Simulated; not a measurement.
# YSi2Pd2: relaxation and properties, part 3 of 3

The task, for YSi2Pd2: relax cell and atoms, compute bands, density of states and charges and compare with the cell as listed.

DFT PBE, scalar-relativistic, plane waves, PAW. The steps go on from the part before.

## 6. Static run: bands, density of states and charges

The COD entry's cell or inner coordinates are ideal or old and differ from later refinements, so a difference from it is no clean test against experiment.

The input, input.yaml:

```yaml
crystal:
  lattice:
    - [-2.0777305697, 2.0777305697, 4.9860242469]
    - [2.0777305697, -2.0777305697, 4.9860242469]
    - [2.0777305697, 2.0777305697, -4.9860242469]
  atoms:
    - { symbol: "Y", position: [0.0, 0.0, 0.0] }
    - { symbol: Si, position: [0.3831207521, 0.3831207521, 0.0] }
    - { symbol: Si, position: [0.6168792479, 0.6168792479, 0.0] }
    - { symbol: Pd, position: [0.75, 0.25, 0.5] }
    - { symbol: Pd, position: [0.25, 0.75, 0.5] }
basis:
  ecutwfc: 420
kpoints:
  mp_grid: { grid: [12, 12, 12] }
  band_path:
    path:
      - [[0.0, 0.0, 0.0], [0.0, 0.0, 0.5], [0.25, 0.25, 0.25], [0.0, 0.5, 0.0], [0.0, 0.0, 0.0], [0.5, 0.5, -0.5], [0.29341199, 0.70658801, -0.29341199]]
      - [[-0.29341199, 0.29341199, 0.29341199], [0.0, 0.0, 0.0]]
      - [[0.0, 0.0, 0.5], [-0.08682398, 0.08682398, 0.5]]
      - [[0.5, 0.5, -0.08682398], [0.5, 0.5, -0.5]]
    npoints: 14
hamiltonian:
  xc: pbe
scf:
  occupations: { method: gaussian, width: 0.1 }
  n_extra_bands: 12
output:
  forces: true
  stress: true
  eigenvalues: true
  populations: true
  dos: { projected: true, de: 0.02, nscf_kmesh: { grid: [18, 18, 18] } }
  bader: true
  write_density: true
  write_potential: true
  elf: true
  volumetric_format: npy
```

The run is started by

```console
$ dft run input.yaml --threads 1 --pin off --max-ram 2560MiB --backend cpu --events-out ev --progress --plain --runs-dir out
```

The log of the run:

```text
Warning: RAYON_NUM_THREADS=1 ignored (pool sized by the plan → 1); use --threads N
scf.n_extra_bands = 12 over 28 filled bands (N_el = 55.0): the run solves 40 bands
Engine: dft, aarch64-unknown-linux-gnu
Pseudopotentials: kind: paw
Pseudopotential: Y, paw, valence charge 11, recommended cutoff 420 eV (normal), Y.paw
Pseudopotential: Si, paw, valence charge 4, recommended cutoff 420 eV (normal), Si.paw
Pseudopotential: Pd, paw, valence charge 18, recommended cutoff 420 eV (normal), Pd.paw
Functional definition: PBE
  parameter kappa = 0.804
  parameter beta = 0.06672455060314922
  exchange = pbe_x(kappa = kappa, mu = beta*pi^2/3)
  correlation = pbe_c(beta = beta)
Crystal: 5 atoms, lattice volume = 86.098 Å³
Basis set: ecut = 420 eV, 1669 PW (Γ), exchange–correlation on 80×80×80 points (8 copies of the dense FFT grid, shifted against one another)
Bands: 40, of which v1, the nominal top of the filled ones, is band 28 counted from 1 (27 counted from 0)
Symmetry: 16 space group operations
Space group: I4/mmm (ITA 139), of the structure as read, at distance tolerance 4.4e-5 Å
k-points: 163 of 1728
Non-local potential: Y, projectors of the file, l = 0: 3, l = 1: 2, l = 2: 2, l = 3: 1
Non-local potential: Si, projectors of the file, l = 0: 2, l = 1: 2, l = 2: 2
Non-local potential: Pd, projectors of the file, l = 0: 2, l = 1: 2, l = 2: 2, l = 3: 1
PAW form: soft (Blöchl's): semilocal exchange-correlation on the pseudo side does not see the compensation charge
PAW one-centre angular grid: Y, 590 points (default); XC on 64 Gauss nodes
PAW one-centre angular grid: Si, 110 points (default); XC on 64 Gauss nodes
PAW one-centre angular grid: Pd, 590 points (default); XC on 64 Gauss nodes
Initial density: superposition of atomic densities (neutral atoms: chi_scale 0, normalization atom), corrected by the library's trained network
Initial wavefunctions: pseudopotential atomic-orbital guess
Functional: x = pbe(κ = 0.804, μ = 0.2195149727645171), c = pbe(β = 0.06672455060314922)
SCF iter   1: F=—  HF=-19070.747516 eV  |F-HF|=—  |Δ(HF+E_count)|=         —  Δρ=2.41e-3  dr2=4.95e-3  ethr=1.77e-3  ⟨swp⟩=5.7  Hψ=27064  notcnv=0  defer=232
preconditioner: auto → Kerker (q_TF=auto, 2.532 Å⁻¹)  [metal: Δε(μ)=0.007 eV  Ē_g=11.915 eV  σ=0.100 eV  W_gap=0.04  n_scr=32 (ndim 8)  ℏωp=24.3 eV  f_vac=0.000  D(μ)=2.07/eV (n_scr^D=10)]
SCF iter   2: F=—  HF=-19070.747969 eV  |F-HF|=—  |Δ(HF+E_count)|=   4.53e-4  Δρ=1.15e-3  dr2=1.20e-3  ethr=9.01e-6  ⟨swp⟩=1.5  Hψ=8007  notcnv=0  defer=299
SCF iter   3: F=—  HF=-19070.748000 eV  |F-HF|=—  |Δ(HF+E_count)|=   3.12e-5  Δρ=3.87e-4  dr2=2.09e-4  ethr=2.18e-6  ⟨swp⟩=1.9  Hψ=7262  notcnv=0  defer=299
SCF iter   4: F=—  HF=-19070.747967 eV  |F-HF|=—  |Δ(HF+E_count)|=   3.37e-5  Δρ=9.94e-5  dr2=1.07e-5  ethr=3.79e-7  ⟨swp⟩=2.2  Hψ=8213  notcnv=0  defer=299
SCF iter   5: F=—  HF=-19070.747965 eV  |F-HF|=—  |Δ(HF+E_count)|=   1.41e-6  Δρ=2.09e-5  dr2=5.32e-7  ethr=1.95e-8  ⟨swp⟩=2.2  Hψ=8650  notcnv=0  defer=299
SCF iter   6: F=-19070.747965 eV  HF=-19070.747965 eV  |F-HF|=5.87e-8  |Δ(HF+E_count)|=   2.55e-8  Δρ=6.44e-6  dr2=7.30e-8  ethr=1.82e-10  ⟨swp⟩=12.1  Hψ=41149  notcnv=0
SCF 1 converged in 6 iterations: F = -19070.747965 eV  dr2 = 7.30e-8
NSCF: frozen V_eff on 130 k-points
NSCF: frozen V_eff on 480 k-points
SCF converged after 6 iterations
Free energy (F): -19070.747965 eV
Harris-Foulkes:  -19070.747965 eV  (|F-HF|=5.87e-8)
Internal energy: -19070.737443 eV  (E = F + TS)
E sigma→0 (E₀):  -19070.742704 eV
Entropy (-TS):   -0.010522 eV (-2.104 meV/atom)
Fermi energy:    14.111556 eV
--- Per-component energies (eV) ---
  E_band       = -517.922157
  E_kinetic    = 1417.823756
  E_local      = -6042.445557  (includes V_loc(G=0)·N_el)
  E_nonlocal   = 531.009951
  E_hartree    = 2506.793857
  E_xc         = -625.533361
  E_vxc        = -721.975099  (∫ρ·V_xc dr)
  E_paw        = -11350.347074  (= ΣΔE_a)
  E_vpaw       = -715.944850  (= ΣTr[D̂ρ^β])
  E_aug_tail   = 0.000381  (compensation charges beyond the density's cutoff)
  E_ewald      = -5508.039396
  E_smearing   = -0.010522  (= −TS)
  E_closure    = 0.000000  (closes the sum)
  Σ components = -19070.747965   (vs F -19070.747965, Δ=0.00e0)
--- Forces (eV/Å), atoms counted from 1 ---
  atom   1  Y      0.00000000     0.00000000     0.00000000
  atom   2  Si     0.00000000     0.00000000    -0.00383042
  atom   3  Si     0.00000000     0.00000000     0.00383042
  atom   4  Pd     0.00000000    -0.00000000     0.00000000
  atom   5  Pd     0.00000000    -0.00000000     0.00000000
  max |Σ_I F_I| component: 1.39e-17 eV/Å
--- Stress (GPa, compression-positive) ---
        0.020441      -0.000000      -0.000000
       -0.000000       0.020441       0.000000
        0.000000       0.000000       0.036694
  P = ⅓ Tr σ = 0.0259 GPa (0.259 kbar)
--- Band table (eV; the first three rows and the last of 163) ---
  k-point 0: bands = ["-70.9192", "-70.9042", "-36.6974", "-36.6974", "-36.6586", "-36.6376", "-36.5983", "-36.5983", "-28.4639", "-8.4990", "-8.4296", "-8.4296", "3.4535", "6.5526", "7.9502", "9.1744", "9.1744", "9.2461", "10.9281", "10.9281", "10.9380", "11.2441", "11.6829", "11.7988", "12.7930", "13.0609", "13.0609", "13.7456", "15.5251", "15.5251", "16.6707", "17.7262", "17.8563", "18.7474", "19.4554", "19.4554", "19.8032", "23.0143", "23.0143", "23.4775"]
  k-point 1: bands = ["-70.9187", "-70.9047", "-36.6982", "-36.6902", "-36.6579", "-36.6383", "-36.6058", "-36.5976", "-28.4635", "-8.4981", "-8.4358", "-8.4342", "3.5616", "6.5855", "8.0578", "9.0201", "9.2436", "9.3658", "10.4554", "10.8982", "11.1829", "11.4257", "11.6552", "11.7067", "12.1454", "13.0778", "13.4311", "13.5556", "14.8091", "15.8943", "17.0515", "17.8777", "18.5096", "18.5406", "18.9089", "19.7662", "20.6829", "22.1100", "22.7513", "23.0332"]
  k-point 2: bands = ["-70.9173", "-70.9061", "-36.7004", "-36.6704", "-36.6559", "-36.6402", "-36.6262", "-36.5959", "-28.4622", "-8.4955", "-8.4519", "-8.4469", "3.8557", "6.6730", "8.2975", "8.8148", "9.4422", "9.5794", "10.0961", "10.6084", "11.0763", "11.4466", "11.4744", "11.5173", "11.7920", "13.0984", "13.2193", "13.6417", "14.1002", "16.7018", "17.2844", "17.8100", "18.0198", "19.0922", "20.1659", "20.4533", "20.6795", "20.7847", "22.0766", "23.1248"]
  k-point 162: bands = ["-70.9192", "-70.9042", "-36.6975", "-36.6975", "-36.6588", "-36.6375", "-36.5983", "-36.5983", "-28.4633", "-8.5114", "-8.4284", "-8.4284", "4.3894", "5.1159", "8.1646", "9.1791", "9.1791", "9.2788", "9.9821", "10.6112", "10.7009", "10.7009", "11.8045", "12.7929", "13.0742", "13.0742", "14.0973", "14.8935", "16.4001", "17.1773", "17.1773", "17.4291", "17.9894", "18.2838", "19.1293", "19.1293", "19.2342", "19.2342", "20.0233", "21.2882"]
--- Löwdin populations: 5 sites ---
  site symbol       q [e]
     0      Y     10.7110
     1     Si      4.6405
     2     Si      4.6405
     3     Pd     17.2618
     4     Pd     17.2618
  spilling = 0.008805 (of n_electrons = 55.000000)
--- Bader charges: 5 sites ---
  site symbol  charge [e]  shift [e]
     0      Y      1.6902     0.0000
     1     Si     -0.0518     0.0018
     2     Si     -0.0517     0.0018
     3     Pd     -0.7933     0.0018
     4     Pd     -0.7934     0.0018
  estimated error of the sums over rays = 7.2e-4 e
```

It took 2 min on 1 thread of Arm Neoverse V2, shared host; peak memory 1.1 GiB.

By site:

```tsv
atom	Löwdin electrons	Bader charge (e)	Bader volume (Å³)
Y1	10.71	+1.69	15.6
Si2	4.64	-0.05	16.1
Si3	4.64	-0.05	16.1
Pd4	17.26	-0.79	19.1
Pd5	17.26	-0.79	19.1
```

The Löwdin counts miss 0.48 of the 55 electrons, which the atomic orbitals do not span, so they are no charges.

bands.tsv at the labelled points (eV, zero at the Fermi level; the bands nearest the Fermi level):

```tsv
point	band 25	band 26	band 27	band 28	band 29	band 30	band 31	band 32
Γ	-1.32	-1.05	-1.05	-0.37	1.41	1.41	2.56	3.62
X	-2.74	-2.12	-1.28	-0.71	-0.40	3.40	3.50	4.17
P	-2.57	-1.79	-1.79	-0.49	-0.49	2.66	3.57	4.18
N	-2.83	-1.86	-0.55	1.51	1.58	2.60	2.98	3.31
Γ	-1.32	-1.05	-1.05	-0.37	1.41	1.41	2.56	3.62
M	-1.04	-1.04	-0.01	0.78	2.29	3.07	3.07	3.32
S	-3.17	-0.52	-0.29	0.30	2.14	2.48	3.09	3.28
S0	-3.17	-0.52	-0.29	0.30	2.14	2.48	3.09	3.28
Γ	-1.32	-1.05	-1.05	-0.37	1.41	1.41	2.56	3.62
X	-2.74	-2.12	-1.28	-0.71	-0.40	3.40	3.50	4.17
R	-2.78	-1.71	-0.88	-0.70	-0.11	3.33	3.46	3.85
G	-2.78	-1.71	-0.88	-0.70	-0.11	3.33	3.46	3.85
M	-1.04	-1.04	-0.01	0.78	2.29	3.07	3.07	3.32
```

Counts of states by energy window (eV from the Fermi level), total and by projection:

| from | to | total | Y 4d | Si 3s | Si 3p | Pd 4d |
| --- | --- | --- | --- | --- | --- | --- |
| -8 | -7 | 1.53 | 0.12 | 0.70 | 0.27 | 0.40 |
| -7 | -6 | 0.02 | 0.00 | 0.00 | 0.01 | 0.01 |
| -6 | -5 | 3.19 | 0.12 | 0.02 | 1.15 | 1.70 |
| -5 | -4 | 6.43 | 0.24 | 0.05 | 1.23 | 4.79 |
| -4 | -3 | 7.80 | 0.29 | 0.10 | 0.93 | 6.31 |
| -3 | -2 | 4.18 | 0.11 | 0.09 | 0.62 | 3.23 |
| -2 | -1 | 2.29 | 0.40 | 0.12 | 0.83 | 0.77 |
| -1 | 0 | 3.04 | 0.72 | 0.07 | 0.99 | 1.08 |
| 0 | 1 | 1.79 | 0.60 | 0.07 | 0.55 | 0.41 |
| 1 | 2 | 1.29 | 0.61 | 0.03 | 0.33 | 0.17 |
| 2 | 3 | 2.25 | 1.26 | 0.20 | 0.32 | 0.17 |
| 3 | 4 | 4.48 | 2.50 | 0.38 | 0.69 | 0.25 |
| 4 | 5 | 3.64 | 1.33 | 0.21 | 0.92 | 0.17 |
| 5 | 6 | 3.06 | 0.65 | 0.16 | 0.92 | 0.08 |

A further 26 or so states lie below the table's range.

The maps below are laid out on this run's own conventional cell (a, b, c = 4.155, 4.155, 9.972 Å).

Density in a lattice plane of the grid's cell (edges 4.16 and 9.97 Å, at 0.000 of the third edge), which holds Y and Si and Pd.

Values in e/Å³, 12 rows by 6 columns:
```
 1.20  0.39  0.12  0.13  0.12  0.39
 0.09  0.13  0.52  1.95  0.52  0.13
 0.18  0.26  3.84 13.70  3.84  0.26
 0.24  0.43  0.61  1.95  0.61  0.43
 0.17  0.36  0.19  0.13  0.19  0.36
 0.52  0.32  0.12  0.07  0.12  0.32
 0.17  0.36  0.19  0.13  0.19  0.36
 0.24  0.43  0.61  1.95  0.61  0.43
 0.18  0.26  3.84 13.70  3.84  0.26
 0.09  0.13  0.52  1.95  0.52  0.13
 1.20  0.39  0.12  0.13  0.12  0.39
 3.09  2.04  0.12  0.07  0.12  2.04
```
Columns run along the first of these edges and rows up along the second, over one cell in 6 and 12 even steps from the bottom left corner. Atoms in the plane (fractional): Y at (0.00, 0.00), Si at (0.00, 0.38), Si at (0.00, 0.62), Pd at (0.50, 0.75), Pd at (0.50, 0.25).

ELF in the same plane.

Ten even steps from '0' (0.06) to '9' (0.86):
```
9960121069
5301222103
0012232210
1123555321
3324525423
5653555356
2484232484
4276323672
6775323577
9974212479
6775323577
4276323672
2484232484
5653555356
3324525423
1123555321
0012232210
5301222103
9960121069
3980010089
```
Columns run along the first of these edges and rows up along the second, over one cell in 10 and 20 even steps from the bottom left corner. Atoms in the plane (fractional): Y at (0.00, 0.00), Si at (0.00, 0.38), Si at (0.00, 0.62), Pd at (0.50, 0.75), Pd at (0.50, 0.25).

Both are smooth fields of the valence electrons: close to the nuclei they are not physical.

The highest ELF values outside the cores: 0.84 on the Si–Si line, 1.2 Å from Si; 0.71 on the Si–Pd line, 0.9 Å from Si; 0.70 beside Si, off the lines to its neighbours, 0.9 Å from Si.

## 7. The cell as listed, for comparison

The input, input.yaml:

```yaml
crystal:
  lattice:
    - [-2.0625, 2.0625, 4.921]
    - [2.0625, -2.0625, 4.921]
    - [2.0625, 2.0625, -4.921]
  atoms:
    - { symbol: "Y", position: [0.0, 0.0, 0.0] }
    - { symbol: Si, position: [0.375, 0.375, 0.0] }
    - { symbol: Si, position: [0.625, 0.625, 0.0] }
    - { symbol: Pd, position: [0.75, 0.25, 0.5] }
    - { symbol: Pd, position: [0.25, 0.75, 0.5] }
basis:
  ecutwfc: 420
kpoints:
  mp_grid: { grid: [12, 12, 12] }
hamiltonian:
  xc: pbe
scf:
  occupations: { method: gaussian, width: 0.1 }
output:
  forces: true
  stress: true
  eigenvalues: true
  populations: true
  write_density: true
  write_potential: true
  elf: true
  volumetric_format: npy
```

The run is started by

```console
$ dft run input.yaml --threads 1 --pin off --max-ram 2560MiB --backend cpu --events-out ev --progress --plain --runs-dir out
```

The log of the run, cut to the lines that bear on the results:

```text
[...]
SCF converged after 6 iterations
Free energy (F): -19070.589447 eV
[...]
E sigma→0 (E₀):  -19070.582697 eV
Entropy (-TS):   -0.013501 eV (-2.700 meV/atom)
Fermi energy:    14.677992 eV
[...]
--- Forces (eV/Å), atoms counted from 1 ---
  atom   1  Y      0.00000000     0.00000000     0.00000000
  atom   2  Si     0.00000000     0.00000000     1.45884974
  atom   3  Si     0.00000000     0.00000000    -1.45884974
[...]
--- Stress (GPa, compression-positive) ---
        7.107673      -0.000000       0.000000
       -0.000000       7.107673      -0.000000
        0.000000       0.000000       3.376414
  P = ⅓ Tr σ = 5.8639 GPa (58.639 kbar)
--- Band table (eV; the first three rows and the last of 163) ---
[...]
--- Löwdin populations: 5 sites ---
  site symbol       q [e]
     0      Y     10.7398
     1     Si      4.6399
     2     Si      4.6399
     3     Pd     17.2486
     4     Pd     17.2486
  spilling = 0.008786 (of n_electrons = 55.000000)
```

Wall time 25 s (1 thread of Arm Neoverse V2, shared host); peak memory 0.58 GiB.

Per atom:

```tsv
atom	Löwdin electrons
Y1	10.74
Si2	4.64
Si3	4.64
Pd4	17.25
Pd5	17.25
```

The Löwdin counts miss 0.48 of the 55 electrons, which the atomic orbitals do not span, so they are no charges.

The maps below are laid out on this run's own conventional cell (a, b, c = 4.125, 4.125, 9.842 Å).

Density in a lattice plane of the grid's cell (edges 4.12 and 9.84 Å, at 0.000 of the third edge), which holds Y and Si and Pd.

Values in e/Å³, 12 rows by 6 columns:
```
 1.25  0.41  0.13  0.14  0.13  0.41
 0.09  0.14  0.54  2.06  0.55  0.14
 0.22  0.29  3.92 13.73  3.92  0.29
 0.19  0.45  0.65  2.06  0.65  0.45
 0.22  0.36  0.19  0.14  0.19  0.36
 0.43  0.28  0.12  0.07  0.12  0.28
 0.22  0.36  0.19  0.14  0.19  0.36
 0.19  0.45  0.65  2.06  0.65  0.45
 0.22  0.29  3.92 13.73  3.92  0.29
 0.09  0.14  0.55  2.06  0.54  0.14
 1.25  0.41  0.13  0.14  0.13  0.41
 3.09  2.07  0.12  0.07  0.12  2.07
```
Columns run along the first of these edges and rows up along the second, over one cell in 6 and 12 even steps from the bottom left corner. Atoms in the plane (fractional): Y at (0.00, 0.00), Si at (0.00, 0.38), Si at (0.00, 0.62), Pd at (0.50, 0.75), Pd at (0.50, 0.25).

ELF in the same plane.

Values, 12 rows by 6 columns:
```
0.75 0.36 0.18 0.30 0.18 0.35
0.08 0.20 0.28 0.43 0.28 0.20
0.40 0.32 0.49 0.25 0.49 0.32
0.23 0.64 0.31 0.43 0.31 0.64
0.29 0.59 0.50 0.30 0.50 0.60
0.81 0.67 0.32 0.15 0.32 0.67
0.29 0.60 0.50 0.30 0.50 0.59
0.23 0.64 0.31 0.43 0.31 0.64
0.40 0.32 0.49 0.25 0.49 0.32
0.08 0.20 0.28 0.43 0.28 0.20
0.75 0.35 0.18 0.30 0.18 0.36
0.33 0.83 0.07 0.15 0.07 0.83
```
Columns run along the first of these edges and rows up along the second, over one cell in 6 and 12 even steps from the bottom left corner. Atoms in the plane (fractional): Y at (0.00, 0.00), Si at (0.00, 0.38), Si at (0.00, 0.62), Pd at (0.50, 0.75), Pd at (0.50, 0.25).

Both are smooth fields of the valence electrons: close to the nuclei they are not physical.

Maxima of ELF outside the ion cores: 0.81 on the Si–Si line, 1.2 Å from Si; 0.70 on the Si–Pd line, 0.8 Å from Si.

## 8. Changing settings: xc lda, hubbard.sites [{species: Y, l: d, u_eff: 5.0}], hubbard.double_counting amf, ecutwfc left out

input.yaml: that of step 7 with these lines changed.

```diff
@@ -11,4 +11,2 @@
     - { symbol: Pd, position: [0.25, 0.75, 0.5] }
-basis:
-  ecutwfc: 420
 kpoints:
@@ -16,3 +14,4 @@
 hamiltonian:
-  xc: pbe
+  xc: lda
+  hubbard: { sites: [{ species: "Y", l: d, u_eff: 5.0 }], double_counting: amf }
 scf:
@@ -21,8 +20,3 @@
   forces: true
+  eigenvalues: true
   stress: true
-  eigenvalues: true
-  populations: true
-  write_density: true
-  write_potential: true
-  elf: true
-  volumetric_format: npy
```

The run is started by

```console
$ dft run input.yaml --threads 1 --pin off --max-ram 2560MiB --backend cpu --events-out ev --progress --plain --runs-dir out
```

The log of the run, cut to the lines that bear on the results:

```text
Warning: RAYON_NUM_THREADS=1 ignored (pool sized by the plan → 1); use --threads N
Y: projections on atomic orbitals take those of the free atom [Ar 3d10] 4s2 4p6 4d1 5s2, of charge +0.00 (hamiltonian.pseudopotentials.projection_atoms); the dataset's partial waves leave at most 3.7e-6 of an orbital's norm unspanned inside its sphere
[...]
  atom   2  Si     0.00000000     0.00000000     0.98283941
  atom   3  Si     0.00000000    -0.00000000    -0.98283941
  atom   4  Pd    -0.00000000     0.00000000     0.00000000
  atom   5  Pd    -0.00000000    -0.00000000     0.00000000
[...]
--- Stress (GPa, compression-positive) ---
       -1.481709      -0.000000       0.000000
       -0.000000      -1.481709      -0.000000
        0.000000       0.000000      -5.160693
  P = ⅓ Tr σ = -2.7080 GPa (-27.080 kbar)
--- Band table (eV; the first three rows and the last of 163) ---
[...]
Occupation matrices written to <dir>
```

Run time: 33 s. Hardware: 1 thread of Arm Neoverse V2, shared host; peak memory 0.88 GiB.

```tsv
run	ending	energy change	pressure (GPa)	gap (eV)	force (eV/Å)	cycles	time
step 7	converged	-	5.9	0.00	1.46	6	25 s
variant	converged	not comparable	-2.7	0.00	0.98	11	33 s
```

A change of functional puts the total energy on another scale; the pressure goes from 5.9 to -2.7 GPa and the largest force goes from 1.46 to 0.98 eV/Å. The Hubbard U changed too.

## 9. The listed cell with its atoms relaxed

input.yaml: that of step 7 with these lines changed.

```diff
@@ -23,6 +23,5 @@
   eigenvalues: true
-  populations: true
-  write_density: true
-  write_potential: true
-  elf: true
-  volumetric_format: npy
+relax:
+  adjacent_minimum: "off"
+  f_tol: 0.01
+  max_steps: 40
```

The run is started by

```console
$ dft run input.yaml --threads 1 --pin off --max-ram 2560MiB --backend cpu --events-out ev --progress --plain --runs-dir out
```

The log of the run, cut to the lines that bear on the results:

```text
Warning: output.stress: scf.convergence.dr2_threshold = 1e-7 eV (the SCF's general default) is looser than the 5e-10 eV advised for a printed stress (1e-10 eV for each atom of the cell: 5). What an SCF threshold leaves in a stress goes as its square root, and in the free energy as the [...]
Warning: RAYON_NUM_THREADS=1 ignored (pool sized by the plan → 1); use --threads N
[...]
[... 3 set-up lines as earlier in the session ...]
[...]
        0.000000       0.000000       4.828607
  P = ⅓ Tr σ = 4.0797 GPa (40.797 kbar)
--- Band table (eV; the first three rows and the last of 163) ---
[...]
--- Relaxed structure (5 steps of the walk, 5 accepted, 0 SCFs on fresh bases) ---
  F+E_penalty+E_count = -19070.71733111 eV   max|allowed force component| = 1.624e-3 eV/Å
  atoms:
    - { symbol: Y, position: [-7.050288461600514e-20, -7.050288461600516e-20, -1.7508454039883963e-35] }
    - { symbol: Si, position: [0.38319454140311066, 0.38319454140311066, -4.37711350997099e-36] }
    - { symbol: Si, position: [0.6168054585968894, 0.6168054585968894, -8.754227019941981e-36] }
    - { symbol: Pd, position: [0.75, 0.25, 0.5] }
    - { symbol: Pd, position: [0.25, 0.75, 0.5] }
```

It took 89 s on 1 thread of Arm Neoverse V2, shared host; peak memory 0.61 GiB.

Step by step:

```
step  energy from step 1 (eV/cell)  largest force component (eV/Å)
   1                        0.0000                          1.4588
   2                       -0.1128                          0.5608
   3                       -0.1273                          0.1114
   4                       -0.1279                          0.0016
   5                       -0.1279                          0.0016
```

Step 1 is the start.

## 10. What came out

The summary covers parts 1 to 3. Changes of volume or cell count from the first structure of part 1.

| quantity | value |
| --- | --- |
| relaxed cell (conventional) | a = 4.155 Å, b = 4.155 Å, c = 9.972 Å, α = 90.00°, β = 90.00°, γ = 90.00° |
| space group (0.01 Å) | I4/mmm (No. 139) |
| volume | 17.22 Å³/atom |
| formation energy (elements from runs with the same settings, not shown) | -0.95 eV/atom |
| gap | none (metal) |
| states at the Fermi level | 2.31 per eV per cell |
| Bader charges | Y +1.69, Si -0.05, Pd -0.79 e |
| listed cell | 32.0 meV/atom above the relaxed cell, 5.9 GPa, gap none (metal) |
| listed cell, atoms relaxed | 6.1 meV/atom above the relaxed cell, 4.1 GPa, gap none (metal) |
| step 5, run with mp_grid.grid [18, 18, 18], mp_grid.shift [0.5, 0.5, 0.5] (against step 4) | +0.2 meV/atom |
| step 8, run with xc lda, hubbard.sites [{species: Y, l: d, u_eff: 5.0}], hubbard.double_counting amf, ecutwfc left out (against step 7) | converged; the pressure goes from 5.9 to -2.7 GPa; the largest force goes from 1.46 to 0.98 eV/Å |

The relaxed volume is 2.8 % larger than at the start. PBE usually gives cells somewhat too large. Bands cross the Fermi level: a metal at this level of theory. Of the projected weight within 0.25 eV of the Fermi level, the largest part is Si 3p (32 %) and Pd 4d (32 %). Charge transfer between the atoms is strong (Bader charges up to 1.7 e). Held at the listed cell, the crystal is under 4.1 GPa and lies 6.1 meV/atom higher.
